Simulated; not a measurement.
# F₂GaH₃O₄Si: one molecule under many settings

Aim: run F₂GaH₃O₄Si under a spread of inputs, and see what each costs and gives.

Method: the settings change from run to run; program: unnamed code, Gaussian basis.

## 1. The geometry

The geometry comes from an earlier relaxation with PBE0-D4 in a triple-zeta def2 set; it is a stationary point, not always the lowest conformer.

SMILES `O[Si](O)(O)[O][Ga]([F])[F]`, 11 atoms, charge 0, spin multiplicity 1.

Atoms are counted from 1 here; the program's logs count them from 0.

Bond lengths: O1–Si2 1.710 Å, O1–H9 0.960 Å, Si2–O3 1.617 Å, Si2–O4 1.620 Å, Si2–O5 1.606 Å, O3–H10 0.958 Å, O4–H11 0.959 Å, O5–Ga6 1.833 Å, Ga6–F7 1.741 Å, Ga6–F8 1.742 Å. Angles: Si2–O1–H9 122.2°, O1–Si2–O3 105.1°, O1–Si2–O4 113.5°, O1–Si2–O5 94.3°, O3–Si2–O4 107.5°, O3–Si2–O5 120.1°, O4–Si2–O5 115.4°, Si2–O3–H10 118.2°, Si2–O4–H11 117.4°, Si2–O5–Ga6 100.6°, O5–Ga6–F7 117.7°, O5–Ga6–F8 120.4°, F7–Ga6–F8 117.2°.

## 2. r2SCAN/def2-SVP

Set apart from the defaults: multiplicity 3, restricted open-shell orbitals, D3(BJ) with three-body dispersion, the search for lower states set to light.

Contents of in.yaml:

```yaml
crystal:
  periodic: [false, false, false]
  atoms:
    - {symbol: O, position_ang: [-0.624302, -0.616112, 0.744056]}
    - {symbol: Si, position_ang: [0.757209, -0.193451, -0.171275]}
    - {symbol: O, position_ang: [1.905589, 0.122425, 0.922154]}
    - {symbol: O, position_ang: [1.298715, -1.394567, -1.113548]}
    - {symbol: O, position_ang: [0.025932, 1.011507, -0.941290]}
    - {symbol: Ga, position_ang: [-1.597407, 1.020694, -0.089292]}
    - {symbol: F, position_ang: [-2.980949, 0.448324, -0.977147]}
    - {symbol: F, position_ang: [-1.896397, 2.123156, 1.225586]}
    - {symbol: H, position_ang: [-0.564714, -0.905580, 1.657932]}
    - {symbol: H, position_ang: [2.812585, -0.093577, 0.701453]}
    - {symbol: H, position_ang: [0.863729, -1.522819, -1.958638]}
basis:
  gaussian: {orbitals: def2-SVP}
magnetization: {spin_polarized: false, initial_magnetization: 2}
hamiltonian: {xc: {name: r2SCAN}, dispersion: d3bjatm}
scf: {lower_state_search: light}
output: {forces: true}
```

The run is started by

```
> dft run in.yaml --threads 4 --pin off --events-out ev --progress --plain --max-ram 11315MiB
```

Output, cut to the lines that bear on the results:

```text
Functional definition: r2SCAN
  name "r2SCAN"
  cite "Furness, Kaplan, Ning, Perdew & Sun, J. Phys. Chem. Lett. 11, 8208 (2020) doi:10.1021/acs.jpclett.0c02405"
  cite "Furness, Kaplan, Ning, Perdew & Sun, J. Phys. Chem. Lett. 11, 9248 (2020) doi:10.1021/acs.jpclett.0c03077"
  parent r2scan
[...]
1593 factors; their error is unknown
[...]
mean field -73901.31381218 eV, -2715.8231904880 hartree, gradient 2.7e-6 eV, S^2 2.000000; 12 other end points of the search recorded, 0 dependent functions left out
[...]
reference -73901.31383143 eV, -2715.8231911953 hartree; 50, 48 occupied and 99, 101 virtual orbitals, 1593 factors
Total energy: -73901.38499263 eV, -2715.8258063213 hartree
Atom 0 at    -0.624302    -0.616112     0.744056 Å, force     0.224381    -0.060959    -0.598380 eV/Å
Atom 1 at     0.757209    -0.193451    -0.171275 Å, force     0.758915    -1.881266     0.945251 eV/Å
Atom 2 at     1.905589     0.122425     0.922154 Å, force     0.081809     0.432272     0.865572 eV/Å
Atom 3 at     1.298715    -1.394567    -1.113548 Å, force     0.495339    -0.433835    -0.197785 eV/Å
Atom 4 at     0.025932     1.011507    -0.941290 Å, force     2.053313     1.560228    -2.283053 eV/Å
Atom 5 at    -1.597407     1.020694    -0.089292 Å, force    -1.735976     0.765745     0.117259 eV/Å
Atom 6 at    -2.980949     0.448324    -0.977147 Å, force    -1.914413    -1.049568    -1.119496 eV/Å
Atom 7 at    -1.896397     2.123156     1.225586 Å, force    -0.359784     1.360410     2.023489 eV/Å
Atom 8 at    -0.564714    -0.905580     1.657932 Å, force     0.056177    -0.369816     0.943624 eV/Å
Atom 9 at     2.812585    -0.093577     0.701453 Å, force     0.620293    -0.069269    -0.159677 eV/Å
Atom 10 at     0.863729    -1.522819    -1.958638 Å, force    -0.280053    -0.253943    -0.536803 eV/Å
Dipole moment:     1.074381    -0.812984     0.053439 e Å
```

Run time: 80 s. Hardware: 4 threads of Arm Neoverse V2, shared host; peak memory 0.56 GiB.

Largest force 3.444 eV/Å, dipole 6.48 D.

## 3. r2SCANh/x2c-TZVPPall

Options: density fitting with cc-pVTZ-jkfit, finite nuclei, D3(BJ) dispersion.

Changes to in.yaml since step 2:

```diff
@@ -15,6 +15,4 @@
 basis:
-  gaussian: {orbitals: def2-SVP}
-magnetization: {spin_polarized: false, initial_magnetization: 2}
-hamiltonian: {xc: {name: r2SCAN}, dispersion: d3bjatm}
-scf: {lower_state_search: light}
+  gaussian: {orbitals: x2c-TZVPPall, fitting: {mean_field: cc-pVTZ-jkfit}, nuclear_model: gaussian}
+hamiltonian: {xc: {name: r2SCANh}, dispersion: d3bj}
 output: {forces: true}
```

Launched as before.

Output, cut to the lines that bear on the results:

```text
Warning: the engine holds no damping parameters fitted to this dispersion correction and functional, so the run takes those fitted to r2scanh beside the three-body term, which d3bj leaves out (hamiltonian.dispersion, under Limitations)
Functional definition: r2SCANh
  name "r2SCANh"
  cite "Bursch, Neugebauer, Ehlert & Grimme, J. Chem. Phys. 156, 134105 (2022) doi:10.1063/5.0086040"
  cite "Furness, Kaplan, Ning, Perdew & Sun, J. Phys. Chem. Lett. 11, 8208 (2020) doi:10.1021/acs.jpclett.0c02405"
  cite "Furness, Kaplan, Ning, Perdew & Sun, J. Phys. Chem. Lett. 11, 9248 (2020) doi:10.1021/acs.jpclett.0c03077"
  parent r2scan
[...]
892 factors; integrals over basis functions are off by at most 9.9e-1 eV
[...]
mean field -74477.93666732 eV, -2737.0136895654 hartree, gradient 3.2e-5 eV, S^2 0.000000; 0 other end points of the search recorded, 0 dependent functions left out
[...]
reference -74477.93667920 eV, -2737.0136900020 hartree; 49, 49 occupied and 269, 269 virtual orbitals, 892 factors
[...]
Relativity: scalar
Atom 0 at    -0.624302    -0.616112     0.744056 Å, force     0.024912     0.003354     0.064428 eV/Å
Atom 1 at     0.757209    -0.193451    -0.171275 Å, force    -0.014922    -0.015040     0.019637 eV/Å
Atom 2 at     1.905589     0.122425     0.922154 Å, force     0.049739    -0.047725    -0.099267 eV/Å
Atom 3 at     1.298715    -1.394567    -1.113548 Å, force    -0.084201     0.060748    -0.051881 eV/Å
Atom 4 at     0.025932     1.011507    -0.941290 Å, force    -0.128060    -0.023070     0.094902 eV/Å
Atom 5 at    -1.597407     1.020694    -0.089292 Å, force    -0.014022     0.020628    -0.008015 eV/Å
Atom 6 at    -2.980949     0.448324    -0.977147 Å, force     0.206037     0.080052     0.138250 eV/Å
Atom 7 at    -1.896397     2.123156     1.225586 Å, force     0.042300    -0.166300    -0.189425 eV/Å
Atom 8 at    -0.564714    -0.905580     1.657932 Å, force    -0.012632     0.042175    -0.108993 eV/Å
Atom 9 at     2.812585    -0.093577     0.701453 Å, force    -0.124592     0.028321     0.027113 eV/Å
Atom 10 at     0.863729    -1.522819    -1.958638 Å, force     0.055440     0.016857     0.113251 eV/Å
Dipole moment:     0.729142    -0.647672     0.069483 e Å
```

Wall time 12 s (4 threads of Arm Neoverse V2, shared host); peak memory 0.79 GiB.

Largest force 0.261 eV/Å, dipole 4.70 D.

## 4. SPW92/aug-pcseg-2

Options: charge +1, multiplicity 2, high accuracy.

Changes to in.yaml since step 3:

```diff
@@ -15,4 +15,7 @@
 basis:
-  gaussian: {orbitals: x2c-TZVPPall, fitting: {mean_field: cc-pVTZ-jkfit}, nuclear_model: gaussian}
-hamiltonian: {xc: {name: r2SCANh}, dispersion: d3bj}
+  gaussian: {orbitals: aug-pcseg-2}
+total_charge: 1
+magnetization: {spin_polarized: true, initial_magnetization: 1}
+hamiltonian: {xc: {name: SPW92}}
+accuracy: high
 output: {forces: true}
```

Same command.

Output, cut to the lines that bear on the results:

```text
Functional definition: SPW92
  name "SPW92"
  cite "Dirac, Proc. Camb. Phil. Soc. 26, 376 (1930) doi:10.1017/S0305004100016108"
  cite "Slater, Phys. Rev. 81, 385 (1951) doi:10.1103/PhysRev.81.385"
  cite "Perdew & Wang, Phys. Rev. B 45, 13244 (1992) doi:10.1103/PhysRevB.45.13244"
[...]
7011 factors; integrals over basis functions are off by at most 4.4e-9 eV
[...]
mean field -73726.68348750 eV, -2709.4056444245 hartree, gradient 2.9e-8 eV, S^2 0.751633; 10 other end points of the search recorded, 0 dependent functions left out
[...]
reference -73726.68349637 eV, -2709.4056447508 hartree; 49, 48 occupied and 405, 406 virtual orbitals, 7011 factors
Total energy: -73726.68349637 eV, -2709.4056447508 hartree
Atom 0 at    -0.624302    -0.616112     0.744056 Å, force     0.467965     0.925436    -1.319527 eV/Å
Atom 1 at     0.757209    -0.193451    -0.171275 Å, force     0.244625    -1.546836     0.866421 eV/Å
Atom 2 at     1.905589     0.122425     0.922154 Å, force    -1.152807     0.419852    -0.143934 eV/Å
Atom 3 at     1.298715    -1.394567    -1.113548 Å, force     0.148368     0.882175     0.738000 eV/Å
Atom 4 at     0.025932     1.011507    -0.941290 Å, force     0.246941     0.580730    -0.317013 eV/Å
Atom 5 at    -1.597407     1.020694    -0.089292 Å, force    -1.319176     0.067802     0.434199 eV/Å
Atom 6 at    -2.980949     0.448324    -0.977147 Å, force     0.428077     0.058691     0.085762 eV/Å
Atom 7 at    -1.896397     2.123156     1.225586 Å, force     0.258043    -0.203127    -0.282936 eV/Å
Atom 8 at    -0.564714    -0.905580     1.657932 Å, force    -0.109353    -0.424626     0.955066 eV/Å
Atom 9 at     2.812585    -0.093577     0.701453 Å, force     1.161889    -0.193395    -0.050032 eV/Å
Atom 10 at     0.863729    -1.522819    -1.958638 Å, force    -0.374573    -0.566702    -0.966004 eV/Å
Dipole moment:     1.182154    -0.808482     0.009280 e Å
```

It took 3.7 min on 4 threads of Arm Neoverse V2, shared host; peak memory 8.7 GiB.

Largest force 1.790 eV/Å, ⟨S²⟩ 0.752.

## 5. PBE/6-31G*

This run has D3(BJ) with three-body dispersion, the search for lower states set to off.

Changes to in.yaml since step 4:

```diff
@@ -15,7 +15,4 @@
 basis:
-  gaussian: {orbitals: aug-pcseg-2}
-total_charge: 1
-magnetization: {spin_polarized: true, initial_magnetization: 1}
-hamiltonian: {xc: {name: SPW92}}
-accuracy: high
-output: {forces: true}
+  gaussian: {orbitals: "6-31G*"}
+hamiltonian: {xc: {name: PBE}, dispersion: d3bjatm}
+scf: {lower_state_search: off}
```

Launched as before.

Output, cut to the lines that bear on the results:

```text
Functional definition: PBE
  name "PBE"
  cite "Perdew, Burke & Ernzerhof, Phys. Rev. Lett. 77, 3865 (1996) doi:10.1103/PhysRevLett.77.3865"
  parent pbe
[...]
1526 factors; their error is unknown
[...]
mean field -73900.55092120 eV, -2715.7951547615 hartree, gradient 7.5e-6 eV, S^2 0.000000; 0 other end points of the search recorded, 0 dependent functions left out
reference -73900.55098005 eV, -2715.7951569244 hartree; 49, 49 occupied and 101, 101 virtual orbitals, 1526 factors
Total energy: -73900.79949234 eV, -2715.8042895825 hartree
Checks for a lower state left out: stability, starts, cluster_reference, orbital_swaps, neighbouring_geometries, increment
```

Run time: 1.1 s. Hardware: 4 threads of Arm Neoverse V2, shared host.

## 6. r2SCANh/def2-mTZVP

This run has high accuracy.

Changes to in.yaml since step 5:

```diff
@@ -15,4 +15,5 @@
 basis:
-  gaussian: {orbitals: "6-31G*"}
-hamiltonian: {xc: {name: PBE}, dispersion: d3bjatm}
-scf: {lower_state_search: off}
+  gaussian: {orbitals: def2-mTZVP}
+hamiltonian: {xc: {name: r2SCANh}}
+accuracy: high
+output: {forces: true}
```

Launched as before.

Output, cut to the lines that bear on the results:

```text
Functional definition: r2SCANh
  name "r2SCANh"
  cite "Bursch, Neugebauer, Ehlert & Grimme, J. Chem. Phys. 156, 134105 (2022) doi:10.1063/5.0086040"
  cite "Furness, Kaplan, Ning, Perdew & Sun, J. Phys. Chem. Lett. 11, 8208 (2020) doi:10.1021/acs.jpclett.0c02405"
  cite "Furness, Kaplan, Ning, Perdew & Sun, J. Phys. Chem. Lett. 11, 9248 (2020) doi:10.1021/acs.jpclett.0c03077"
  parent r2scan
[...]
3837 factors; integrals over basis functions are off by at most 2.1e-8 eV
[...]
mean field -73932.93610487 eV, -2716.9852883100 hartree, gradient 6.1e-8 eV, S^2 0.000000; 0 other end points of the search recorded, 0 dependent functions left out
[...]
reference -73932.93610597 eV, -2716.9852883503 hartree; 49, 49 occupied and 152, 152 virtual orbitals, 3837 factors
Total energy: -73932.93610597 eV, -2716.9852883503 hartree
[...]
Atom 1 at     0.757209    -0.193451    -0.171275 Å, force     0.111329    -0.041025    -0.014126 eV/Å
Atom 2 at     1.905589     0.122425     0.922154 Å, force    -0.015382     0.071794     0.185275 eV/Å
Atom 3 at     1.298715    -1.394567    -1.113548 Å, force     0.160811    -0.148189     0.037139 eV/Å
Atom 4 at     0.025932     1.011507    -0.941290 Å, force    -0.182349     0.165410    -0.078229 eV/Å
Atom 5 at    -1.597407     1.020694    -0.089292 Å, force    -0.051526     0.024908     0.029243 eV/Å
Atom 6 at    -2.980949     0.448324    -0.977147 Å, force     0.039471    -0.000644     0.015158 eV/Å
Atom 7 at    -1.896397     2.123156     1.225586 Å, force     0.015845    -0.023926    -0.022139 eV/Å
Atom 8 at    -0.564714    -0.905580     1.657932 Å, force     0.026421    -0.011795     0.197009 eV/Å
Atom 9 at     2.812585    -0.093577     0.701453 Å, force     0.163708    -0.050959    -0.033044 eV/Å
Atom 10 at     0.863729    -1.522819    -1.958638 Å, force    -0.072555    -0.014069    -0.155952 eV/Å
Dipole moment:     0.739374    -0.656238     0.071292 e Å
```

Wall time 28 s (4 threads of Arm Neoverse V2, shared host); peak memory 1.5 GiB.

Largest force 0.258 eV/Å, dipole 4.76 D.

## 7. B3LYP5/cc-pVTZ

Options: charge -1, multiplicity 2, a grid of angular degree 47, high accuracy, the search for lower states set to full.

Changes to in.yaml since step 6:

```diff
@@ -15,5 +15,7 @@
 basis:
-  gaussian: {orbitals: def2-mTZVP}
-hamiltonian: {xc: {name: r2SCANh}}
+  gaussian: {orbitals: cc-pVTZ, final_grid: {core_spheres: 20, valence_spheres: 16, degree: 47}}
+total_charge: -1
+magnetization: {spin_polarized: true, initial_magnetization: 1}
+hamiltonian: {xc: {name: B3LYP5}}
 accuracy: high
-output: {forces: true}
+scf: {lower_state_search: full}
```

Same command.

Output, cut to the lines that bear on the results:

```text
Functional definition: B3LYP5
  name "B3LYP5"
  cite "Stephens, Devlin, Chabalowski & Frisch, J. Phys. Chem. 98, 11623 (1994) doi:10.1021/j100096a001"
  cite "Becke, Phys. Rev. A 38, 3098 (1988) doi:10.1103/PhysRevA.38.3098"
  cite "Lee, Yang & Parr, Phys. Rev. B 37, 785 (1988) doi:10.1103/PhysRevB.37.785"
  cite "Vosko, Wilk & Nusair, Can. J. Phys. 58, 1200 (1980) doi:10.1139/p80-159"
[...]
5186 factors; integrals over basis functions are off by at most 2.3e-8 eV
[...]
mean field -73933.15513518 eV, -2716.9933375255 hartree, gradient 9.6e-8 eV, S^2 0.750597; 3 other end points of the search recorded, 0 dependent functions left out
reference -73933.15518368 eV, -2716.9933393078 hartree; 50, 49 occupied and 249, 250 virtual orbitals, 5186 factors
Total energy: -73933.15518368 eV, -2716.9933393078 hartree
```

Wall time 83 s (4 threads of Arm Neoverse V2, shared host); peak memory 3.5 GiB.

⟨S²⟩ 0.751.

## 8. B97/cc-pVTZ

This run has a grid of angular degree 11, finite nuclei, high accuracy.

Changes to in.yaml since step 7:

```diff
@@ -15,7 +15,5 @@
 basis:
-  gaussian: {orbitals: cc-pVTZ, final_grid: {core_spheres: 20, valence_spheres: 16, degree: 47}}
-total_charge: -1
-magnetization: {spin_polarized: true, initial_magnetization: 1}
-hamiltonian: {xc: {name: B3LYP5}}
+  gaussian: {orbitals: cc-pVTZ, final_grid: {core_spheres: 5, valence_spheres: 4, degree: 11}, nuclear_model: gaussian}
+hamiltonian: {xc: {name: B97}}
 accuracy: high
-scf: {lower_state_search: full}
+output: {forces: true}
```

The command is unchanged.

Output, cut to the lines that bear on the results:

```text
Functional definition: B97
  name "B97"
  cite "Becke, J. Chem. Phys. 107, 8554 (1997) doi:10.1063/1.475007"
[...]
      + integral(e_c_pw_opposite_spin*poly(b97_u_opposite, cos0, cos1, cos2))
5188 factors; integrals over basis functions are off by at most 2.5e-8 eV
[...]
mean field -73933.46571199 eV, -2717.0047510128 hartree, gradient 3.2e-8 eV, S^2 0.000000; 0 other end points of the search recorded, 0 dependent functions left out
[...]
reference -73933.46571452 eV, -2717.0047511056 hartree; 49, 49 occupied and 250, 250 virtual orbitals, 5188 factors
Total energy: -73933.46571452 eV, -2717.0047511056 hartree
Atom 0 at    -0.624302    -0.616112     0.744056 Å, force    -0.319313    -0.298579     0.277117 eV/Å
Atom 1 at     0.757209    -0.193451    -0.171275 Å, force    -0.023284    -0.157985    -0.003827 eV/Å
Atom 2 at     1.905589     0.122425     0.922154 Å, force     0.346924     0.071094     0.198394 eV/Å
Atom 3 at     1.298715    -1.394567    -1.113548 Å, force     0.278531    -0.385848    -0.313516 eV/Å
Atom 4 at     0.025932     1.011507    -0.941290 Å, force    -0.090567     0.437406    -0.232374 eV/Å
Atom 5 at    -1.597407     1.020694    -0.089292 Å, force     0.046638     0.189018    -0.177546 eV/Å
Atom 6 at    -2.980949     0.448324    -0.977147 Å, force    -0.243857    -0.152997    -0.156357 eV/Å
Atom 7 at    -1.896397     2.123156     1.225586 Å, force    -0.141075     0.274059     0.275071 eV/Å
Atom 8 at    -0.564714    -0.905580     1.657932 Å, force     0.099065    -0.003232     0.020300 eV/Å
Atom 9 at     2.812585    -0.093577     0.701453 Å, force     0.116913     0.018590     0.104167 eV/Å
Atom 10 at     0.863729    -1.522819    -1.958638 Å, force    -0.069976     0.008475     0.008571 eV/Å
Dipole moment:     0.729512    -0.645150     0.069983 e Å
```

Wall time 33 s (4 threads of Arm Neoverse V2, shared host); peak memory 2.9 GiB.

Largest force 0.570 eV/Å, dipole 4.69 D.

## 9. r2SCAN0/def2-TZVPD

Set apart from the defaults: D3(BJ) dispersion.

Changes to in.yaml since step 8:

```diff
@@ -15,5 +15,3 @@
 basis:
-  gaussian: {orbitals: cc-pVTZ, final_grid: {core_spheres: 5, valence_spheres: 4, degree: 11}, nuclear_model: gaussian}
-hamiltonian: {xc: {name: B97}}
-accuracy: high
-output: {forces: true}
+  gaussian: {orbitals: def2-TZVPD}
+hamiltonian: {xc: {name: r2SCAN0}, dispersion: d3bj}
```

Same command.

Output, cut to the lines that bear on the results:

```text
Warning: the engine holds no damping parameters fitted to this dispersion correction and functional, so the run takes those fitted to r2scan0 beside the three-body term, which d3bj leaves out (hamiltonian.dispersion, under Limitations)
Functional definition: r2SCAN0
  name "r2SCAN0"
  cite "Bursch, Neugebauer, Ehlert & Grimme, J. Chem. Phys. 156, 134105 (2022) doi:10.1063/5.0086040"
  cite "Furness, Kaplan, Ning, Perdew & Sun, J. Phys. Chem. Lett. 11, 8208 (2020) doi:10.1021/acs.jpclett.0c02405"
  cite "Furness, Kaplan, Ning, Perdew & Sun, J. Phys. Chem. Lett. 11, 9248 (2020) doi:10.1021/acs.jpclett.0c03077"
  parent r2scan
[...]
2003 factors; their error is unknown
[...]
mean field -73932.68354106 eV, -2716.9760067611 hartree, gradient 4.8e-5 eV, S^2 0.000000; 0 other end points of the search recorded, 0 dependent functions left out
reference -73932.68356328 eV, -2716.9760075778 hartree; 49, 49 occupied and 315, 315 virtual orbitals, 2003 factors
Total energy: -73932.76888511 eV, -2716.9791430970 hartree
```

Run time: 17 s. Hardware: 4 threads of Arm Neoverse V2, shared host; peak memory 1.4 GiB.

## 10. wPBEh/aug-pcseg-2

Set apart from the defaults: atoms shaken by 0.03 Å.

Contents of in.yaml:

```yaml
crystal:
  periodic: [false, false, false]
  atoms:
    - {symbol: O, position_ang: [-0.625513, -0.568840, 0.705972]}
    - {symbol: Si, position_ang: [0.744739, -0.193028, -0.176873]}
    - {symbol: O, position_ang: [1.933728, 0.092199, 0.936195]}
    - {symbol: O, position_ang: [1.331828, -1.396847, -1.096842]}
    - {symbol: O, position_ang: [-0.007030, 0.979720, -0.966673]}
    - {symbol: Ga, position_ang: [-1.575168, 0.992481, -0.096668]}
    - {symbol: F, position_ang: [-3.007110, 0.454773, -0.946390]}
    - {symbol: F, position_ang: [-1.900205, 2.156413, 1.246638]}
    - {symbol: H, position_ang: [-0.494854, -0.884374, 1.692318]}
    - {symbol: H, position_ang: [2.771456, -0.125755, 0.712987]}
    - {symbol: H, position_ang: [0.845229, -1.527765, -2.009563]}
basis:
  gaussian: {orbitals: aug-pcseg-2}
hamiltonian: {xc: {name: wPBEh}}
```

Launched as before.

Output, cut to the lines that bear on the results:

```text
Functional definition: wPBEh
  name "wPBEh"
  cite "Heyd, Scuseria & Ernzerhof, J. Chem. Phys. 118, 8207 (2003) doi:10.1063/1.1564060"
  cite "Krukau, Vydrov, Izmaylov & Scuseria, J. Chem. Phys. 125, 224106 (2006) doi:10.1063/1.2404663"
  cite "Heyd & Scuseria, J. Chem. Phys. 120, 7274 (2004) doi:10.1063/1.1668634"
  cite "Ernzerhof & Perdew, J. Chem. Phys. 109, 3313 (1998) doi:10.1063/1.476928"
  cite "Perdew, Burke & Ernzerhof, Phys. Rev. Lett. 77, 3865 (1996) doi:10.1103/PhysRevLett.77.3865"
  parent pbe
[...]
2173 factors; their error is unknown
200 factors; integrals over basis functions are off by at most 1.3e-6 eV
[...]
mean field -73920.30100920 eV, -2716.5209571085 hartree, gradient 3.3e-5 eV, S^2 0.000000; 0 other end points of the search recorded, 0 dependent functions left out
reference -73920.30108930 eV, -2716.5209600520 hartree; 49, 49 occupied and 405, 405 virtual orbitals, 2173 factors
Total energy: -73920.30108930 eV, -2716.5209600520 hartree
```

Run time: 19 s. Hardware: 4 threads of Arm Neoverse V2, shared host; peak memory 2.2 GiB.

## 11. The runs in one table

```csv
level,charge,multiplicity,geometry,functions,energy (eV),time
r2SCAN/def2-SVP,0,3,relaxed,149,-73901.385,80 s
r2SCANh/x2c-TZVPPall,0,1,relaxed,318,-74478.014,12 s
SPW92/aug-pcseg-2,1,2,relaxed,454,-73726.683,3.7 min
PBE/6-31G*,0,1,relaxed,150,-73900.799,1.1 s
r2SCANh/def2-mTZVP,0,1,relaxed,201,-73932.936,28 s
B3LYP5/cc-pVTZ,-1,2,relaxed,299,-73933.155,83 s
B97/cc-pVTZ,0,1,relaxed,299,-73933.466,33 s
r2SCAN0/def2-TZVPD,0,1,relaxed,364,-73932.769,17 s
wPBEh/aug-pcseg-2,0,1,shaken,454,-73920.301,19 s
```

## 12. Outcome

```
                                         quantity                       value
                                             runs                           9
                                         quickest           PBE/6-31G*, 1.1 s
                                          slowest  SPW92/aug-pcseg-2, 3.7 min
spread of total energies, same state and geometry                    577.2 eV
                  dipole, same state and geometry              4.69 to 4.76 D
```

**Reading.** Run time spans a factor of 195, from PBE/6-31G* to SPW92/aug-pcseg-2. The jobs differ in tasks and options as well as level. The totals spread over 577 eV; they can't be compared across methods or bases. Some of these runs are scalar-relativistic and others not, which shifts the totals of all-electron atoms past neon by several eV an atom and more; core potentials, where a basis has them, take the core out of the total altogether. At the PBE0-D4/def2-TZVP geometry and in the same state, the sound runs without point charges leave forces up to 0.57 eV/Å (B97/cc-pVTZ). At that geometry and state the dipole changes by 2 % between the lowest and highest value.
